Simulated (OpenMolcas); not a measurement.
# SiSe (SMILES [Si][Se]) at M06-2X/aug-pcseg-1 (Cholesky decomposition)

Aim: the vertical singlet–triplet gap of SiSe at M06-2X/aug-pcseg-1 (Cholesky decomposition), from 2 runs. 

The results are computed with OpenMolcas 26.06.

### 1 The structure to begin with

SiSe: 2 atoms, total charge 0, spin state singlet. As SMILES, `[Si][Se]`. The shape is that of a PBE0-D4/def2-TZVP optimisation.

Bond lengths: Si1–Se2 2.062 Å.

### 2 A single-point energy at M06-2X/aug-pcseg-1 (Cholesky decomposition)

The input, job.inp:

```
&gateway
  baslib=$CurrDir
  coord
  2
  bohr
  Si     0.00000000     0.00000000     0.05941299
  Se     0.00000000     0.00000000     3.95536685
  basis=aug-pcseg-1
  group=NoSym

&seward
  high

&scf
  ksdft=M062X
  prorbitals=1 1
```

The basis set aug-pcseg-1 is read from a file made from the Basis Set Exchange's data (not shown).

Launch:

```bash
$ export MOLCAS_MEM=1860
$ pymolcas job.inp > job.log
```

Log:

```text
--- Start Module: gateway ---

                                              &GATEWAY

                       available to each process: 1.9 GB of memory, 1 thread

 Basis Set     1 Label: SI.AUG-PCSEG-1
 Basis set is read from library:.
 basistype.tbl is not found

 Basis Set     2 Label: SE.AUG-PCSEG-1
 Basis set is read from library:.
 basistype.tbl is not found

++    Symmetry information:
      ---------------------

                    Character Table for C1

                             E
                    a        1  x, y, xy, Rz, z, xz, Ry, yz, Rx, I
--

++    Basis set information:
      ----------------------

      Basis set label: SI.AUG-PCSEG-1.........

      Electronic valence basis set:
      ------------------
      Associated Effective Charge  14.000000 au
      Associated Actual Charge     14.000000 au
      Nuclear Model: Point charge

      Shell  nPrim  nBasis  Cartesian Spherical Contaminant
         s      13       5        X
         p      10       4        X
         d       2       2                 X

      Basis set label: SE.AUG-PCSEG-1.........

      Electronic valence basis set:
      ------------------
      Associated Effective Charge  34.000000 au
      Associated Actual Charge     34.000000 au
      Nuclear Model: Point charge

      Shell  nPrim  nBasis  Cartesian Spherical Contaminant
         s      15       6        X
         p      12       5        X
         d       8       3                 X
--

++    Molecular structure info:
      -------------------------

                    ************************************************
                    **** Cartesian Coordinates / bohr, angstrom ****
                    ************************************************

     Center  Label                x              y              z                     x              y              z
        1      SI1              0.000000       0.000000       0.059413              0.000000       0.000000       0.031440
        2      SE2              0.000000       0.000000       3.955367              0.000000       0.000000       2.093090
--

            Nuclear Potential Energy            122.17803832 au

--- Stop Module: gateway /rc=_RC_ALL_IS_WELL_ ---

--- Start Module: seward ---

                                              &SEWARD

                       available to each process: 1.9 GB of memory, 1 thread

               SEWARD will generate:
                  Multipole Moment integrals up to order  2
                  Kinetic Energy integrals
                  Nuclear Attraction integrals (point charge)
                  One-Electron Hamiltonian integrals
                  Velocity integrals
                  Orbital angular momentum around (  0.0000   0.0000   2.9451 )
                  Velocity quadrupole around (  0.0000   0.0000   2.9451 )
                  Cholesky decomposed two-electron repulsion integrals
                   - CD Threshold:   1.00E-08

                   Integrals are discarded if absolute value <: 1.00E-40
                   Integral cutoff threshold is set to       <: 1.00E-40

            Nuclear Potential Energy            122.17803832 au

      Basis set specifications :
      Symmetry species         a
      Basis functions           63

--- Stop Module: seward /rc=_RC_ALL_IS_WELL_ ---
--- Module seward spent 1 second ---

--- Start Module: scf ---

                                                &SCF

                       available to each process: 1.9 GB of memory, 1 thread

++    Input section:
      --------------

      Header of the integral files:

      Cartesian coordinates in angstrom:
      -----------------------------------------------------
      No.  Label        X            Y            Z
      -----------------------------------------------------
       1   SI1        0.00000000   0.00000000   0.03144000
       2   SE2        0.00000000   0.00000000   2.09309000
      -----------------------------------------------------
      Nuclear repulsion energy =  122.17803832
--

++    Orbital specifications:
      -----------------------

      Symmetry species               1
                                     a
      Frozen orbitals                0
      Occupied orbitals             24
      Secondary orbitals            39
      Deleted orbitals               0
      Total number of orbitals      63
      Number of basis functions     63
--

      Molecular charge                           0.000

      Numerical integration parameters
      --------------------------------
      Radial quadrature type:                         MHL
      Size of radial grid:                            75
      Lebedev angular grid:                           29
      Angular grid pruned with the crowding factor:  3.00E+00
                                 and fading factor:  6.00E+00
      Screening threshold for integral computation:   1.00E-11
      Radial quadrature accuracy:                     1.00E-25
      Maximum batch size:                             128
      AO values are stored on disk
      The same grid will be used for all iterations.

      DFT functional specifications
      -----------------------------
      Using Libxc version: 6.2.2
      Please cite the following reference:
      S. Lehtola, C. Steigemann, M. J.T. Oliveira, and M. A.L. Marques.,  SoftwareX 7, 1–5 (2018) doi:10.1016/j.softx.2017.11.002

      * Minnesota M06-2X hybrid exchange functional
        - Y. Zhao and D. G. Truhlar.,  Theor. Chem. Acc. 120, 215 (2008) doi:10.1007/s00214-007-0310-x
      * Minnesota M06-2X correlation functional
        - Y. Zhao and D. G. Truhlar.,  Theor. Chem. Acc. 120, 215 (2008) doi:10.1007/s00214-007-0310-x

++    Optimization specifications:
      ----------------------------

      SCF Algorithm: LK-Cholesky
      LK screening threshold:                     4.50E-02
      Local-Exchange (LK) algorithm.
       - the density matrix is decomposed
      The actual AO density is used
      Number of density matrices in core                 5
      Maximum number of NDDO SCF iterations            400
      Maximum number of HF SCF iterations              400
      Threshold for SCF energy change             1.00E-09
      Threshold for density matrix                1.00E-04
      Threshold for Fock matrix                   1.50E-04
      Threshold for linear dependence             1.00E-09
      Threshold at which DIIS is turned on        1.50E-01
      Maximum depth in the DIIS procedure                5
      Maximum depth in the BFGS Hessian update          30
      Threshold at which QNR/C2DIIS is turned on  7.50E-02
      Threshold for Norm(delta) (QNR/C2DIIS)      1.00E-03
      All orbitals punched on: SCFORB
--

      Input vectors read from INPORB
      Orbital file label: *Guess orbitals

++ Convergence information
                                   M062X      iterations: Energy and convergence statistics

Iter     Tot. M062X      One-elec.       Two-elec.     Energy      Max Dij or  Max Fij      DNorm      TNorm      AccCon     Time
         Energy          Energy          Energy        Change      Delta Norm                                                in Sec.

 The total and one-electron energies are shifted by a value of      2000. a.u.

   1  -690.666027387 -2037.293697606  1224.449631899   0.00E+00    1.84E-01*   3.40E-01*    1.34E+01   3.30E+02   None         0.
   2  -690.759193783 -2041.544891440  1228.607659336  -9.32E-02*   9.15E-02*   3.53E-02*    1.35E+01   3.30E+02   EDIIS        0.
   3  -690.771891965 -2038.981750618  1226.031820333  -1.27E-02*   5.94E-02*   1.42E-02*    1.34E+01   3.30E+02   c2DIIS       0.
   4  -690.781604289 -2038.838231339  1225.878588730  -9.71E-03*   7.80E-02*   1.31E-02*    1.34E+01   3.30E+02   QNRc2DIIS    0.
   5  -690.779467822 -2040.679620939  1227.722114798   2.14E-03*   4.52E-02*   1.83E-02*    1.35E+01   3.30E+02   QNRc2DIIS    0.
   6  -690.783295789 -2039.588669024  1226.627334915  -3.83E-03*   1.50E-03*   4.04E-04*    1.34E+01   3.30E+02   QNRc2DIIS    0.
   7  -690.783299134 -2039.569596580  1226.608259127  -3.34E-06*   5.34E-04    6.26E-05     1.34E+01   3.30E+02   QNRc2DIIS    0.
   8  -690.783299294 -2039.572804034  1226.611466420  -1.60E-07*   1.31E-04    4.09E-05     1.34E+01   3.30E+02   QNRc2DIIS    0.
   9  -690.783299322 -2039.570659227  1226.609321585  -2.82E-08*   1.75E-05    5.67E-06     1.34E+01   3.30E+02   QNRc2DIIS    0.
  10  -690.783299323 -2039.571477056  1226.610139413  -5.58E-10    3.37E-06    7.01E-07     1.34E+01   3.30E+02   QNRc2DIIS    0.

       Convergence after  10 Iterations
--

 *****************************************************************************************************************************
 *                                             SCF/KS-DFT Program, Final results                                             *
 *                                                       Final Results                                                       *
 *****************************************************************************************************************************

::    Total KS-DFT energy                           -2690.7832993226
      One-electron energy                           -4039.5714770556
      Two-electron energy                            1226.6101394130
      Nuclear repulsion energy                        122.1780383200
      Kinetic energy (interpolated)                  2689.6937645884
      Virial theorem                                    1.0004050776
      Total spin, S(S+1)                                0.0000000000
      Total spin, S                                     0.0000000000
      Max non-diagonal density matrix element           0.0000034051
      Max non-diagonal Fock matrix element              0.0000002695

      All orbitals with orbital energies smaller than  E(LUMO)+0.5 are printed

++    Molecular orbitals:
      -------------------

      Title: RKS-DFT orbitals

      Molecular orbitals for symmetry species 1: a

          Orbital            1         2         3         4         5         6         7         8         9        10
          Energy         -456.2118  -67.0522  -58.8373  -52.9275  -52.9275  -52.9270   -8.1137   -6.0749   -6.0740   -6.0740
          Occ. No.          2.0000    2.0000    2.0000    2.0000    2.0000    2.0000    2.0000    2.0000    2.0000    2.0000

          Orbital           11        12        13        14        15        16        17        18        19        20
          Energy           -5.6024   -3.9143   -3.9143   -3.9123   -2.3472   -2.3458   -2.3458   -2.3450   -2.3449   -0.7697
          Occ. No.          2.0000    2.0000    2.0000    2.0000    2.0000    2.0000    2.0000    2.0000    2.0000    2.0000

          Orbital           21        22        23        24        25        26        27        28        29        30
          Energy           -0.4971   -0.3279   -0.3279   -0.3259   -0.0654   -0.0654    0.0062    0.0084    0.0200    0.0200
          Occ. No.          2.0000    2.0000    2.0000    2.0000    0.0000    0.0000    0.0000    0.0000    0.0000    0.0000

          Orbital           31        32        33        34        35        36        37        38        39        40
          Energy            0.0565    0.0789    0.0789    0.0812    0.0955    0.0955    0.1395    0.1524    0.1524    0.2083
          Occ. No.          0.0000    0.0000    0.0000    0.0000    0.0000    0.0000    0.0000    0.0000    0.0000    0.0000

          Orbital           41        42        43        44        45        46        47        48
          Energy            0.2157    0.2157    0.2245    0.2627    0.2627    0.2926    0.2926    0.3422
          Occ. No.          0.0000    0.0000    0.0000    0.0000    0.0000    0.0000    0.0000    0.0000

--

++    Molecular charges:
      ------------------

      Mulliken charges per centre and basis function type
      ---------------------------------------------------

                SI1     SE2
      1s       5.8949  7.9303
      2px      2.3752  5.5692
      2pz      2.7565  5.3732
      2py      2.3752  5.5692
      3d2+    -0.0000  2.0000
      3d1+     0.0150  2.0406
      3d0      0.0284  2.0167
      3d1-     0.0150  2.0406
      3d2-    -0.0000  2.0000
      Total   13.4603 34.5397

      N-E      0.5397 -0.5397

      Total electronic charge=   48.000000

      Total            charge=   -0.000000
--

++    Molecular properties:
      ---------------------

      Charge (e):
                      =   -0.0000
      Dipole Moment (debye):
      Origin of the operator (angstrom)=    0.0000    0.0000    1.5585
                   X=  1.8972E-13               Y=  1.0584E-13               Z= -1.6643E+00           Total=  1.6643E+00
      Quadrupole Moment (debye*angstrom):
      Origin of the operator (angstrom)=    0.0000    0.0000    1.5585
                  XX= -3.1441E+01              XY= -9.1284E-15              XZ=  6.9757E-13              YY= -3.1441E+01
                  YZ=  6.8837E-13              ZZ= -2.9444E+01
      In traceless form (debye*angstrom)
                  XX= -9.9858E-01              XY= -1.3693E-14              XZ=  1.0464E-12              YY= -9.9858E-01
                  YZ=  1.0326E-12              ZZ=  1.9972E+00
--

--- Stop Module: scf /rc=_RC_ALL_IS_WELL_ ---
--- Module scf spent 2 seconds ---

.##################.
.# Happy landing! #.
.##################.

    Timing: Wall=4.65 User=4.12 System=0.53
```

Run time: 5.1 s. Hardware: 1 thread of Arm Neoverse V1, shared host; peak memory 0.093 GiB.

[end of part 1 of 2]
